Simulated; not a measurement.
# Li5Mg (C2): convergence test of the k-point mesh in Python

How fine a k-point mesh does Li5Mg (C2) need? Wanted for Li5Mg (C2): a convergence test of the k-point mesh.

Program: the Python package of the program. Level of theory: DFT PBEsol, plane waves, PAW. These are calculated values, not measurements.

**1. The system**

The structure is monoclinic, space group C2 (No. 5). The conventional cell has a = 9.150 Å, b = 5.284 Å, c = 5.834 Å, α = 90.00°, β = 121.21°, γ = 90.00°. Li (site symmetry 2) is surrounded by 10 Li at 3.04 to 3.08 Å and 2 Mg at 3.04 Å. Around Li (site symmetry 1) lie 10 Li at 3.04 to 3.08 Å and 2 Mg at 3.05 Å. Around Li (site symmetry 1) lie 9 Li at 3.05 to 3.07 Å and 3 Mg at 3.05 Å. Mg (site symmetry 2) has 12 Li at 3.04 to 3.05 Å as nearest neighbours.

The script holds or builds the structure itself.

**2. Script**

kconv_li5mg.py reads:

```python
# -*- coding: utf-8 -*-
"""k-point test for Li5Mg."""

import csv

import dft as az
from ase import Atoms


def main():
    atoms = Atoms(
        ["Li", "Li", "Li", "Li", "Li", "Mg"],
        scaled_positions=[
            (0.003172, 0.996828, 0.0),
            (0.330098, 0.333135, 0.999745),
            (0.666865, 0.669902, 0.000255),
            (0.500388, 0.167205, 0.501181),
            (0.832795, 0.499612, 0.498819),
            (1 / 6, 5 / 6, 0.5),
        ],
        cell=[
            (4.574841, -2.642103, 0.0),
            (4.574841, 2.642103, 0.0),
            (-3.023115, 0.0, 4.989376),
        ],
        pbc=True,
    )
    structure = az.Crystal.from_ase(atoms)

    model = structure.calculation()
    model = model.functional(az.Functional.PBESOL)
    model = model.pseudopotentials("paw")
    model = model.basis(31 * az.Ry)
    model = model.occupations("Gaussian", width=0.1)
    model = model.forces().stress()

    rows = []
    for value in [(2, 2, 2), (3, 3, 2), (3, 3, 3), (4, 4, 4), (5, 5, 5), (6, 6, 6)]:
        summary = model.kpoints(*value).run(threads=1).report
        rows.append((value, summary["free_energy_ev"] / len(summary["lattice"]["sites"]), summary["n_iterations"], sum(summary["stress_gpa"][i][i] for i in range(3)) / 3, max(abs(f) for row in summary["forces_ev_ang"] for f in row), summary["n_kpoints"]))

    with open("kconv.csv", "w", newline="") as handle:
        writer = csv.writer(handle)
        writer.writerow(["mesh", "F/atom (eV)", "iterations", "P (GPa)", "max component (eV/A)", "k-points"])
        writer.writerows([round(v, 5) if isinstance(v, float) else v for v in row] for row in rows)

    # differences from the last row
    for row in rows[:-1]:
        shift = 1000 * (row[1] - rows[-1][1])
        print(f"{row[0]}: {shift:+.2f} meV/atom" + ("  (within 1 meV)" if abs(shift) < 1 else ""))


if __name__ == "__main__":
    main()
```

**3. The calls as engine input**

The engine receives this input (first run):

```yaml
crystal:
  lattice:
    - [4.574841, -2.642103, 0.0]
    - [4.574841, 2.642103, 0.0]
    - [-3.023115, 0.0, 4.989376]
  atoms:
    - { symbol: Li, position: [0.003171999999999948, 0.996828, 0.0] }
    - { symbol: Li, position: [0.330098, 0.333135, 0.999745] }
    - { symbol: Li, position: [0.666865, 0.669902, 0.000255] }
    - { symbol: Li, position: [0.500388, 0.167205, 0.501181] }
    - { symbol: Li, position: [0.832795, 0.499612, 0.498819] }
    - { symbol: Mg, position: [0.16666666666666663, 0.8333333333333334, 0.5] }
basis:
  ecutwfc: 421.77648681281397
kpoints:
  mp_grid:
    grid: [2, 2, 2]
hamiltonian:
  xc: pbesol
  pseudopotentials:
    kind: paw
scf:
  occupations:
    method: gaussian
    width: 0.1
output:
  forces: true
  stress: true
```

**4. Launch**

Launch:

```sh
$ python kconv_li5mg.py
```

The log of the run:

```text
(2, 2, 2): +76.55 meV/atom
(3, 3, 2): +10.80 meV/atom
(3, 3, 3): +33.97 meV/atom
(4, 4, 4): +3.70 meV/atom
(5, 5, 5): +0.61 meV/atom  (within 1 meV)
```

It took 24 s on 1 thread of Arm Neoverse V2, shared host; peak memory 0.47 GiB.

File kconv.csv afterwards:

```csv
mesh,F/atom (eV),iterations,P (GPa),max component (eV/A),k-points
"(2, 2, 2)",-487.78914,6,-0.12507,0.0444,6
"(3, 3, 2)",-487.85488,6,-0.11098,0.06566,8
"(3, 3, 3)",-487.83171,6,0.11402,0.06498,10
"(4, 4, 4)",-487.86198,6,0.01642,0.04056,24
"(5, 5, 5)",-487.86507,6,0.01447,0.03236,39
"(6, 6, 6)",-487.86568,6,0.01197,0.03237,68
```

**5. What changed from run to run**

The engine's inputs for some of the other runs:

Run 2, against run 1:

```diff
@@ -17 +17 @@
-    grid: [2, 2, 2]
+    grid: [3, 3, 2]
```

Run 3, against run 1:

```diff
@@ -17 +17 @@
-    grid: [2, 2, 2]
+    grid: [3, 3, 3]
```

Run 4, against run 1:

```diff
@@ -17 +17 @@
-    grid: [2, 2, 2]
+    grid: [4, 4, 4]
```

**6. Run by run**

One row for each of the 6 runs:

```csv
run,k mesh,energy from run 6 (meV/atom),pressure (GPa),SCF cycles,CPU time (s)
1,"[2, 2, 2]",76.55,-0.13,6,0.96
2,"[3, 3, 2]",10.80,-0.11,6,1.4
3,"[3, 3, 3]",33.97,0.11,6,1.6
4,"[4, 4, 4]",3.70,0.02,6,3.6
5,"[5, 5, 5]",0.61,0.01,6,5.8
6,"[6, 6, 6]",0.00,0.01,6,9.5
```

Energies are free energies F = E - TS of the smeared occupations. 

**7. Summary of results**

| quantity | value |
| --- | --- |
| runs compared | 6 |
| last run but one, from the last | +0.61 meV/atom |
| within 5 meV/atom of the last run from | [4, 4, 4] |

In words: From 5×5×5 on it stays within 1 meV an atom of the value at 6×6×6; the first row (2×2×2) is off by 76.5 meV and the last but one by 0.61 meV. That rests on few rows after larger swings, so the series isn't shown to be converged. This holds for F at a smearing of 0.1 eV; a narrower one needs a denser mesh. It goes up and down, since the sum over k-points isn't variational. The pressure moves from -0.13 to 0.01 GPa. Within a few hundredths of an angstrom the cell has the higher group R32; the lower one is a small distortion. Pressure is positive in compression. This cell is a computed structure, which may not be the phase found in nature. Shifts are counted from the finest mesh, which is itself no proven limit.
